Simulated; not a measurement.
**CH₆Al₂O: one molecule under many settings**

Aim: run CH₆Al₂O under a spread of inputs, and see what each costs and gives.

Method: the settings change from run to run; program: unnamed code, Gaussian basis.

## (1) The relaxed structure

The geometry comes from an earlier relaxation with PBE0-D4 in a triple-zeta def2 set; it is a stationary point, not always the lowest conformer.

SMILES `[CH3][Al]([OH])[AlH2]`, 10 atoms, charge 0, spin multiplicity 1.

Atoms are counted from 1 here; the program's logs count them from 0.

Bond lengths: C1–Al2 1.951 Å, C1–H5 1.093 Å, C1–H6 1.095 Å, C1–H7 1.095 Å, Al2–O3 1.708 Å, Al2–Al4 2.604 Å, O3–H8 0.955 Å, Al4–H9 1.598 Å, Al4–H10 1.598 Å. Angles: Al2–C1–H5 111.5°, Al2–C1–H6 111.3°, Al2–C1–H7 111.3°, H5–C1–H6 108.1°, H5–C1–H7 108.0°, H6–C1–H7 106.5°, C1–Al2–O3 114.7°, C1–Al2–Al4 125.3°, O3–Al2–Al4 120.0°, Al2–O3–H8 123.8°, Al2–Al4–H9 122.5°, Al2–Al4–H10 122.4°, H9–Al4–H10 115.1°.

## (2) r2SCAN/STO-3G

Set apart from the defaults: a point charge of 2.00 e beside it, high accuracy.

The input, in.yaml:

```yaml
crystal:
  periodic: [false, false, false]
  atoms:
    - {symbol: C, position_ang: [-1.090376, -0.148130, -1.534316]}
    - {symbol: Al, position_ang: [0.090166, -0.466816, -0.014650]}
    - {symbol: O, position_ang: [0.568234, -2.094080, 0.188120]}
    - {symbol: Al, position_ang: [0.937729, 1.356947, 1.639326]}
    - {symbol: H, position_ang: [-1.309500, -1.074460, -2.071718]}
    - {symbol: H, position_ang: [-2.040820, 0.291974, -1.214178]}
    - {symbol: H, position_ang: [-0.644024, 0.557745, -2.242951]}
    - {symbol: H, position_ang: [1.141825, -2.395380, 0.889970]}
    - {symbol: H, position_ang: [0.167709, 1.712166, 2.993261]}
    - {symbol: H, position_ang: [2.262157, 2.208734, 1.370136]}
basis:
  gaussian: {orbitals: STO-3G, point_charges: [{charge: 2.00, position_ang: [6.792, -0.173, -0.905]}]}
hamiltonian: {xc: {name: r2SCAN}}
accuracy: high
output: {forces: true}
```

Launch:

```
$ dft run in.yaml --threads 2 --pin off --events-out ev --progress --plain --max-ram 4352MiB
```

The log of the run:

```text
Functional definition: r2SCAN
  name "r2SCAN"
  cite "Furness, Kaplan, Ning, Perdew & Sun, J. Phys. Chem. Lett. 11, 8208 (2020) doi:10.1021/acs.jpclett.0c02405"
  cite "Furness, Kaplan, Ning, Perdew & Sun, J. Phys. Chem. Lett. 11, 9248 (2020) doi:10.1021/acs.jpclett.0c03077"
  parent r2scan
  parameter k0 = 0.174
  parameter k1 = 0.065
  parameter a1 = 4.9479
  exchange = r2scan_x(k0 = k0, k1 = k1, a1 = a1)
  correlation = r2scan_c
660 factors; integrals over basis functions are off by at most 4.0e-9 eV
mean field evaluation 1: about -16168.5128 eV, gradient 3.2e1 eV
mean field evaluation 2: about -16146.6418 eV, gradient 9.9e1 eV
mean field evaluation 4: about -16172.0239 eV, gradient 4.6e0 eV
mean field evaluation 8: about -16171.9892 eV, gradient 3.2e-2 eV
mean field evaluation 16: about -16171.9892 eV, gradient 6.6e-7 eV
mean field -16171.98918139 eV, -594.3096406480 hartree, gradient 7.4e-8 eV, S^2 0.000000; 0 other end points of the search recorded, 0 dependent functions left out
the calculation of the forces begins
reference -16171.98918200 eV, -594.3096406705 hartree; 23, 23 occupied and 11, 11 virtual orbitals, 660 factors
Total energy: -16171.98918200 eV, -594.3096406705 hartree
Atom 0 at    -1.090376    -0.148130    -1.534316 Å, force     0.693989    -0.248846     0.671780 eV/Å
Atom 1 at     0.090166    -0.466816    -0.014650 Å, force     0.833178     1.294205     1.999465 eV/Å
Atom 2 at     0.568234    -2.094080     0.188120 Å, force    -2.472951     1.081886    -3.576879 eV/Å
Atom 3 at     0.937729     1.356947     1.639326 Å, force    -0.780585    -0.613297    -0.557138 eV/Å
Atom 4 at    -1.309500    -1.074460    -2.071718 Å, force    -0.108122    -0.018177    -0.127453 eV/Å
Atom 5 at    -2.040820     0.291974    -1.214178 Å, force    -0.048163    -0.045797     0.000947 eV/Å
Atom 6 at    -0.644024     0.557745    -2.242951 Å, force    -0.013085     0.003495    -0.107921 eV/Å
Atom 7 at     1.141825    -2.395380     0.889970 Å, force     1.940356    -0.301584     2.833252 eV/Å
Atom 8 at     0.167709     1.712166     2.993261 Å, force     0.906937    -0.325874    -1.347695 eV/Å
Atom 9 at     2.262157     2.208734     1.370136 Å, force    -0.976589    -0.868146     0.221425 eV/Å
Dipole moment:    -0.032187    -0.071775     0.151392 e Å
```

Wall time 4.3 s (2 threads of Arm Neoverse V1, shared host).

Largest force 4.481 eV/Å, dipole 0.82 D.

## (3) HSE06/cc-pVTZ-DK

This run has charge +1, multiplicity 2, atoms shaken by 0.03 Å, D3(BJ) dispersion.

The input, in.yaml:

```yaml
crystal:
  periodic: [false, false, false]
  atoms:
    - {symbol: C, position_ang: [-1.109319, -0.154946, -1.575112]}
    - {symbol: Al, position_ang: [0.096666, -0.455108, 0.001193]}
    - {symbol: O, position_ang: [0.572463, -2.164150, 0.212575]}
    - {symbol: Al, position_ang: [0.917736, 1.363553, 1.674088]}
    - {symbol: H, position_ang: [-1.285878, -1.056146, -2.029936]}
    - {symbol: H, position_ang: [-1.983845, 0.306004, -1.190220]}
    - {symbol: H, position_ang: [-0.654032, 0.575192, -2.264312]}
    - {symbol: H, position_ang: [1.185459, -2.404492, 0.917349]}
    - {symbol: H, position_ang: [0.205041, 1.775858, 2.972776]}
    - {symbol: H, position_ang: [2.288509, 2.181330, 1.338257]}
basis:
  gaussian: {orbitals: cc-pVTZ-DK}
total_charge: 1
magnetization: {spin_polarized: true, initial_magnetization: 1}
hamiltonian: {xc: {name: HSE06}, dispersion: d3bj}
output: {forces: true}
```

Launched as before.

The log of the run:

```text
Functional definition: HSE06
  name "HSE06"
  cite "Heyd, Scuseria & Ernzerhof, J. Chem. Phys. 118, 8207 (2003) doi:10.1063/1.1564060"
  cite "Krukau, Vydrov, Izmaylov & Scuseria, J. Chem. Phys. 125, 224106 (2006) doi:10.1063/1.2404663"
  cite "Heyd & Scuseria, J. Chem. Phys. 120, 7274 (2004) doi:10.1063/1.1668634"
  cite "Ernzerhof & Perdew, J. Chem. Phys. 109, 3313 (1998) doi:10.1063/1.476928"
  cite "Perdew, Burke & Ernzerhof, Phys. Rev. Lett. 77, 3865 (1996) doi:10.1103/PhysRevLett.77.3865"
  parent pbe
  parameter a = 0.25
  parameter omega = 0.11/bohr
  # The whole range is PBE's own exchange, as in plane waves. The composition of these papers is wPBEh.
  exchange = pbe_x - a*pbe_x_sr(omega) + a*exact_x_sr(omega)
  correlation = pbe_c
1275 factors; their error is unknown
127 factors; integrals over basis functions are off by at most 8.0e-7 eV
mean field evaluation 1: about -16361.7663 eV, gradient 7.6e1 eV
mean field evaluation 2: about -16160.3857 eV, gradient 1.6e2 eV
mean field evaluation 4: about -16382.9300 eV, gradient 2.0e1 eV
mean field evaluation 8: about -16384.9788 eV, gradient 4.1e-1 eV
mean field evaluation 16: about -16385.0868 eV, gradient 1.2e-3 eV
mean field -16385.08684526 eV, -602.1408353526 hartree, gradient 7.3e-5 eV, S^2 0.760143; 0 other end points of the search recorded, 0 dependent functions left out
the calculation of the forces begins
reference -16385.08689892 eV, -602.1408373245 hartree; 23, 22 occupied and 189, 190 virtual orbitals, 1275 factors
Total energy: -16385.20955184 eV, -602.1453447363 hartree
Relativity: scalar
Atom 0 at    -1.109319    -0.154946    -1.575112 Å, force     1.371037     3.057813     0.684716 eV/Å
Atom 1 at     0.096666    -0.455108     0.001193 Å, force    -0.015641    -3.406853    -1.102146 eV/Å
Atom 2 at     0.572463    -2.164150     0.212575 Å, force    -0.197318     2.624088     0.385388 eV/Å
Atom 3 at     0.917736     1.363553     1.674088 Å, force     1.305469     1.470713     0.491750 eV/Å
Atom 4 at    -1.285878    -1.056146    -2.029936 Å, force    -0.258102    -2.522237    -0.898875 eV/Å
Atom 5 at    -1.983845     0.306004    -1.190220 Å, force    -1.052655     0.302112     0.431330 eV/Å
Atom 6 at    -0.654032     0.575192    -2.264312 Å, force     0.064062    -0.339418     0.224868 eV/Å
Atom 7 at     1.185459    -2.404492     0.917349 Å, force    -0.120884    -0.304583    -0.223032 eV/Å
Atom 8 at     0.205041     1.775858     2.972776 Å, force    -0.725546    -0.271452     0.410849 eV/Å
Atom 9 at     2.288509     2.181330     1.338257 Å, force    -0.370421    -0.610185    -0.404848 eV/Å
Dipole moment:     0.068399     0.575286     0.255759 e Å
```

Run time: 10 s. Hardware: 2 threads of Arm Neoverse V1, shared host; peak memory 0.63 GiB.

Largest force 3.581 eV/Å, ⟨S²⟩ 0.760.

## (4) RPBE/6-31G

Set apart from the defaults: atoms shaken by 0.15 Å, a grid of angular degree 47, a point charge of 2.00 e beside it, D4 dispersion, high accuracy.

The input, in.yaml:

```yaml
crystal:
  periodic: [false, false, false]
  atoms:
    - {symbol: C, position_ang: [-1.061646, -0.025676, -1.657226]}
    - {symbol: Al, position_ang: [0.217301, -0.063607, 0.029347]}
    - {symbol: O, position_ang: [0.559099, -2.291987, 0.099735]}
    - {symbol: Al, position_ang: [0.869167, 1.348592, 1.492086]}
    - {symbol: H, position_ang: [-1.485188, -1.094742, -2.016342]}
    - {symbol: H, position_ang: [-2.129894, 0.483713, -1.065426]}
    - {symbol: H, position_ang: [-0.826979, 0.431965, -2.466516]}
    - {symbol: H, position_ang: [0.906872, -2.433105, 1.071271]}
    - {symbol: H, position_ang: [0.290239, 1.695749, 2.948081]}
    - {symbol: H, position_ang: [2.267362, 2.128258, 1.117129]}
basis:
  gaussian: {orbitals: 6-31G, final_grid: {core_spheres: 20, valence_spheres: 16, degree: 47}, point_charges: [{charge: 2.00, position_ang: [5.968, 0.643, -0.691]}]}
hamiltonian: {xc: {name: RPBE}, dispersion: d4}
accuracy: high
output: {forces: true}
```

The command is unchanged.

The log of the run:

```text
Functional definition: RPBE
  name "RPBE"
  cite "Hammer, Hansen & Nørskov, Phys. Rev. B 59, 7413 (1999) doi:10.1103/PhysRevB.59.7413"
  cite "Perdew, Burke & Ernzerhof, Phys. Rev. Lett. 77, 3865 (1996) doi:10.1103/PhysRevLett.77.3865"
  parameter kappa = 0.804
  parameter beta = 0.06672455060314922
  exchange = rpbe_x(kappa = kappa, mu = beta*pi^2/3)
  correlation = pbe_c(beta = beta)
1372 factors; integrals over basis functions are off by at most 3.8e-9 eV
mean field evaluation 1: about -16355.5357 eV, gradient 7.7e1 eV
mean field evaluation 2: about -16168.8175 eV, gradient 2.0e2 eV
mean field evaluation 4: about -16368.7237 eV, gradient 1.7e1 eV
mean field evaluation 8: about -16369.6654 eV, gradient 6.4e-1 eV
mean field evaluation 16: about -16369.6497 eV, gradient 1.5e-4 eV
mean field -16369.64972313 eV, -601.5735315778 hartree, gradient 7.7e-8 eV, S^2 0.000000; 0 other end points of the search recorded, 0 dependent functions left out
the calculation of the forces begins
reference -16369.64972834 eV, -601.5735317694 hartree; 23, 23 occupied and 33, 33 virtual orbitals, 1372 factors
Total energy: -16370.18214512 eV, -601.5930977253 hartree
Atom 0 at    -1.061646    -0.025676    -1.657226 Å, force    -4.717277    -4.349149     7.532571 eV/Å
Atom 1 at     0.217301    -0.063607     0.029347 Å, force    -2.786294    -7.072761    -5.468002 eV/Å
Atom 2 at     0.559099    -2.291987     0.099735 Å, force     0.608019     2.951110     1.653304 eV/Å
Atom 3 at     0.869167     1.348592     1.492086 Å, force     1.740244     3.693376     3.981759 eV/Å
Atom 4 at    -1.485188    -1.094742    -2.016342 Å, force     1.199324     1.767226     1.233638 eV/Å
Atom 5 at    -2.129894     0.483713    -1.065426 Å, force     2.690989    -0.995784    -1.807594 eV/Å
Atom 6 at    -0.826979     0.431965    -2.466516 Å, force     1.654404     4.087649    -5.767166 eV/Å
Atom 7 at     0.906872    -2.433105     1.071271 Å, force    -0.605293    -0.185296    -1.350244 eV/Å
Atom 8 at     0.290239     1.695749     2.948081 Å, force    -0.048131     0.078707     0.049433 eV/Å
Atom 9 at     2.267362     2.128258     1.117129 Å, force     0.395788    -0.011861    -0.091161 eV/Å
Dipole moment:    -0.547868     0.326640     0.295440 e Å
```

Wall time 3.4 s (2 threads of Arm Neoverse V1, shared host).

Largest force 9.895 eV/Å, dipole 3.38 D.

## (5) r2SCAN50/def2-TZVPD

Set apart from the defaults: multiplicity 3, restricted open-shell orbitals, atoms shaken by 0.15 Å.

The input, in.yaml:

```yaml
crystal:
  periodic: [false, false, false]
  atoms:
    - {symbol: C, position_ang: [-0.997075, 0.013013, -1.533071]}
    - {symbol: Al, position_ang: [0.173200, -0.175847, -0.015352]}
    - {symbol: O, position_ang: [0.485387, -2.042418, 0.113375]}
    - {symbol: Al, position_ang: [0.796839, 1.123525, 1.621063]}
    - {symbol: H, position_ang: [-1.589046, -1.305296, -2.105963]}
    - {symbol: H, position_ang: [-1.892339, -0.005831, -1.273596]}
    - {symbol: H, position_ang: [-0.874015, 0.509098, -2.219851]}
    - {symbol: H, position_ang: [1.309593, -2.505301, 1.133728]}
    - {symbol: H, position_ang: [0.160363, 2.041357, 3.199197]}
    - {symbol: H, position_ang: [2.486616, 1.997938, 1.600817]}
basis:
  gaussian: {orbitals: def2-TZVPD}
magnetization: {spin_polarized: false, initial_magnetization: 2}
hamiltonian: {xc: {name: r2SCAN50}}
output: {forces: true}
```

The command is unchanged.

The log of the run:

```text
Functional definition: r2SCAN50
  name "r2SCAN50"
  cite "Bursch, Neugebauer, Ehlert & Grimme, J. Chem. Phys. 156, 134105 (2022) doi:10.1063/5.0086040"
  cite "Furness, Kaplan, Ning, Perdew & Sun, J. Phys. Chem. Lett. 11, 8208 (2020) doi:10.1021/acs.jpclett.0c02405"
  cite "Furness, Kaplan, Ning, Perdew & Sun, J. Phys. Chem. Lett. 11, 9248 (2020) doi:10.1021/acs.jpclett.0c03077"
  parent r2scan
  parameter a = 0.5
  parameter k0 = 0.174
  parameter k1 = 0.065
  parameter a1 = 4.9479
  exchange = (1 - a)*r2scan_x(k0 = k0, k1 = k1, a1 = a1) + a*exact_x
  correlation = r2scan_c
1362 factors; their error is unknown
mean field evaluation 1: about -16347.1624 eV, gradient 7.5e1 eV
mean field evaluation 2: about -16229.6719 eV, gradient 1.7e2 eV
mean field evaluation 4: about -16361.3664 eV, gradient 1.0e1 eV
mean field evaluation 8: about -16362.0668 eV, gradient 1.1e0 eV
mean field evaluation 16: about -16362.0906 eV, gradient 1.5e-1 eV
mean field evaluation 32: about -16362.1524 eV, gradient 1.4e-4 eV
mean field evaluation 64: about -16340.3717 eV, gradient 2.9e1 eV
mean field -16362.15240780 eV, -601.2980103213 hartree, gradient 3.2e-5 eV, S^2 2.000000; 5 other end points of the search recorded, 0 dependent functions left out
the calculation of the forces begins
reference -16362.15242375 eV, -601.2980109074 hartree; 24, 22 occupied and 193, 195 virtual orbitals, 1362 factors
Total energy: -16362.15242375 eV, -601.2980109074 hartree
Atom 0 at    -0.997075     0.013013    -1.533071 Å, force     2.737147   -13.336268     8.611413 eV/Å
Atom 1 at     0.173200    -0.175847    -0.015352 Å, force    -0.388754    -6.127287    -3.276624 eV/Å
Atom 2 at     0.485387    -2.042418     0.113375 Å, force     3.574500     0.564362     4.686256 eV/Å
Atom 3 at     0.796839     1.123525     1.621063 Å, force     0.379192     3.652034     5.394978 eV/Å
Atom 4 at    -1.589046    -1.305296    -2.105963 Å, force     2.796501     3.172836     1.297468 eV/Å
Atom 5 at    -1.892339    -0.005831    -1.273596 Å, force    -8.118307     1.390002     3.085940 eV/Å
Atom 6 at    -0.874015     0.509098    -2.219851 Å, force     2.475335     9.266579   -12.741063 eV/Å
Atom 7 at     1.309593    -2.505301     1.133728 Å, force    -4.078244     2.601638    -4.930160 eV/Å
Atom 8 at     0.160363     2.041357     3.199197 Å, force     0.940120    -0.978705    -2.044009 eV/Å
Atom 9 at     2.486616     1.997938     1.600817 Å, force    -0.317491    -0.205190    -0.084199 eV/Å
Dipole moment:     0.385378     0.464315     0.111220 e Å
```

It took 90 s on 2 threads of Arm Neoverse V1, shared host; peak memory 1.1 GiB.

Largest force 16.109 eV/Å, dipole 2.95 D.

## (6) HSE06/6-31G*

This run has a point charge of 2.00 e beside it, D3(BJ) dispersion, relativity set to none, high accuracy, the search for lower states set to full.

The input, in.yaml:

```yaml
crystal:
  periodic: [false, false, false]
  atoms:
    - {symbol: C, position_ang: [-1.090376, -0.148130, -1.534316]}
    - {symbol: Al, position_ang: [0.090166, -0.466816, -0.014650]}
    - {symbol: O, position_ang: [0.568234, -2.094080, 0.188120]}
    - {symbol: Al, position_ang: [0.937729, 1.356947, 1.639326]}
    - {symbol: H, position_ang: [-1.309500, -1.074460, -2.071718]}
    - {symbol: H, position_ang: [-2.040820, 0.291974, -1.214178]}
    - {symbol: H, position_ang: [-0.644024, 0.557745, -2.242951]}
    - {symbol: H, position_ang: [1.141825, -2.395380, 0.889970]}
    - {symbol: H, position_ang: [0.167709, 1.712166, 2.993261]}
    - {symbol: H, position_ang: [2.262157, 2.208734, 1.370136]}
basis:
  gaussian: {orbitals: "6-31G*", point_charges: [{charge: 2.00, position_ang: [6.347, -0.502, 0.980]}]}
hamiltonian: {xc: {name: HSE06}, dispersion: d3bj, pseudopotentials: {relativity: none}}
accuracy: high
scf: {lower_state_search: full}
output: {forces: true}
```

Launched as before.

The log of the run:

```text
Functional definition: HSE06
  name "HSE06"
  cite "Heyd, Scuseria & Ernzerhof, J. Chem. Phys. 118, 8207 (2003) doi:10.1063/1.1564060"
  cite "Krukau, Vydrov, Izmaylov & Scuseria, J. Chem. Phys. 125, 224106 (2006) doi:10.1063/1.2404663"
  cite "Heyd & Scuseria, J. Chem. Phys. 120, 7274 (2004) doi:10.1063/1.1668634"
  cite "Ernzerhof & Perdew, J. Chem. Phys. 109, 3313 (1998) doi:10.1063/1.476928"
  cite "Perdew, Burke & Ernzerhof, Phys. Rev. Lett. 77, 3865 (1996) doi:10.1103/PhysRevLett.77.3865"
  parent pbe
  parameter a = 0.25
  parameter omega = 0.11/bohr
  # The whole range is PBE's own exchange, as in plane waves. The composition of these papers is wPBEh.
  exchange = pbe_x - a*pbe_x_sr(omega) + a*exact_x_sr(omega)
  correlation = pbe_c
1752 factors; integrals over basis functions are off by at most 4.4e-9 eV
125 factors; integrals over basis functions are off by at most 1.0e-9 eV
mean field evaluation 1: about -16356.0566 eV, gradient 6.7e1 eV
mean field evaluation 2: about -16356.2112 eV, gradient 6.7e1 eV
mean field evaluation 4: about -16362.5775 eV, gradient 3.1e1 eV
mean field evaluation 8: about -16365.2730 eV, gradient 5.9e-1 eV
mean field evaluation 16: about -16365.2882 eV, gradient 1.7e-4 eV
mean field -16365.28818345 eV, -601.4132479512 hartree, gradient 3.7e-8 eV, S^2 0.000000; 0 other end points of the search recorded, 0 dependent functions left out
the calculation of the forces begins
reference -16365.28818855 eV, -601.4132481386 hartree; 23, 23 occupied and 57, 57 virtual orbitals, 1752 factors
Total energy: -16365.41157623 eV, -601.4177825520 hartree
Atom 0 at    -1.090376    -0.148130    -1.534316 Å, force     0.127557     0.160695     0.119763 eV/Å
Atom 1 at     0.090166    -0.466816    -0.014650 Å, force    -0.412208     0.213308    -0.167227 eV/Å
Atom 2 at     0.568234    -2.094080     0.188120 Å, force     0.370713    -0.278775    -0.193881 eV/Å
Atom 3 at     0.937729     1.356947     1.639326 Å, force    -0.467774    -0.033273     0.047209 eV/Å
Atom 4 at    -1.309500    -1.074460    -2.071718 Å, force     0.000324    -0.097929     0.014646 eV/Å
Atom 5 at    -2.040820     0.291974    -1.214178 Å, force    -0.075542     0.013258    -0.000819 eV/Å
Atom 6 at    -0.644024     0.557745    -2.242951 Å, force    -0.006448     0.060711    -0.087001 eV/Å
Atom 7 at     1.141825    -2.395380     0.889970 Å, force    -0.071224    -0.186179     0.306947 eV/Å
Atom 8 at     0.167709     1.712166     2.993261 Å, force     0.090959     0.026348    -0.037922 eV/Å
Atom 9 at     2.262157     2.208734     1.370136 Å, force     0.491333     0.026835     0.025978 eV/Å
Dipole moment:    -0.399346     0.026663     0.003098 e Å
```

Wall time 7 s (2 threads of Arm Neoverse V1, shared host).

Largest force 0.503 eV/Å, dipole 1.92 D.

## (7) BLYP/STO-3G

Set apart from the defaults: D4 dispersion, relativity set to scalar, high accuracy.

Edit in.yaml of step 6 so:

```diff
@@ -14,6 +14,5 @@
 basis:
-  gaussian: {orbitals: "6-31G*", point_charges: [{charge: 2.00, position_ang: [6.347, -0.502, 0.980]}]}
-hamiltonian: {xc: {name: HSE06}, dispersion: d3bj, pseudopotentials: {relativity: none}}
+  gaussian: {orbitals: STO-3G}
+hamiltonian: {xc: {name: BLYP}, dispersion: d4, pseudopotentials: {relativity: scalar}}
 accuracy: high
-scf: {lower_state_search: full}
 output: {forces: true}
```

The command is unchanged.

The log of the run:

```text
Functional definition: BLYP
  name "BLYP"
  cite "Becke, Phys. Rev. A 38, 3098 (1988) doi:10.1103/PhysRevA.38.3098"
  cite "Lee, Yang & Parr, Phys. Rev. B 37, 785 (1988) doi:10.1103/PhysRevB.37.785"
  parameter beta = 0.0042
  parameter a = 0.04918
  parameter b = 0.132
  parameter c = 0.2533
  parameter d = 0.349
  exchange = b88_x(beta = beta)
  correlation = lyp_c(a = a, b = b, c = c, d = d)
660 factors; integrals over basis functions are off by at most 2.6e-9 eV
mean field evaluation 1: about -16187.1032 eV, gradient 3.5e1 eV
mean field evaluation 2: about -16112.5776 eV, gradient 1.7e2 eV
mean field evaluation 4: about -16191.2730 eV, gradient 8.3e0 eV
mean field evaluation 8: about -16191.3903 eV, gradient 5.9e-2 eV
mean field evaluation 16: about -16191.3903 eV, gradient 2.5e-6 eV
mean field -16191.39034144 eV, -595.0226201292 hartree, gradient 9.2e-8 eV, S^2 0.000000; 0 other end points of the search recorded, 0 dependent functions left out
the calculation of the forces begins
reference -16191.39039572 eV, -595.0226221240 hartree; 23, 23 occupied and 11, 11 virtual orbitals, 660 factors
Total energy: -16191.72670589 eV, -595.0349812950 hartree
Relativity: scalar
Atom 0 at    -1.090376    -0.148130    -1.534316 Å, force     0.551983    -0.279262     0.668169 eV/Å
Atom 1 at     0.090166    -0.466816    -0.014650 Å, force     1.187850     1.481634     2.026417 eV/Å
Atom 2 at     0.568234    -2.094080     0.188120 Å, force    -3.093803     0.873508    -3.989269 eV/Å
Atom 3 at     0.937729     1.356947     1.639326 Å, force    -0.405208    -0.646976    -0.728954 eV/Å
Atom 4 at    -1.309500    -1.074460    -2.071718 Å, force    -0.179608    -0.337109    -0.328869 eV/Å
Atom 5 at    -2.040820     0.291974    -1.214178 Å, force    -0.405421     0.115036     0.104469 eV/Å
Atom 6 at    -0.644024     0.557745    -2.242951 Å, force     0.177015     0.226674    -0.323716 eV/Å
Atom 7 at     1.141825    -2.395380     0.889970 Å, force     2.531635    -0.547014     3.311848 eV/Å
Atom 8 at     0.167709     1.712166     2.993261 Å, force     0.651075    -0.245852    -1.017076 eV/Å
Atom 9 at     2.262157     2.208734     1.370136 Å, force    -1.015519    -0.640640     0.276980 eV/Å
Dipole moment:     0.126667    -0.104598     0.144876 e Å
```

Run time: 2.2 s. Hardware: 2 threads of Arm Neoverse V1, shared host.

Largest force 5.123 eV/Å, dipole 1.05 D.

(Part 1 of 2 ends here.)
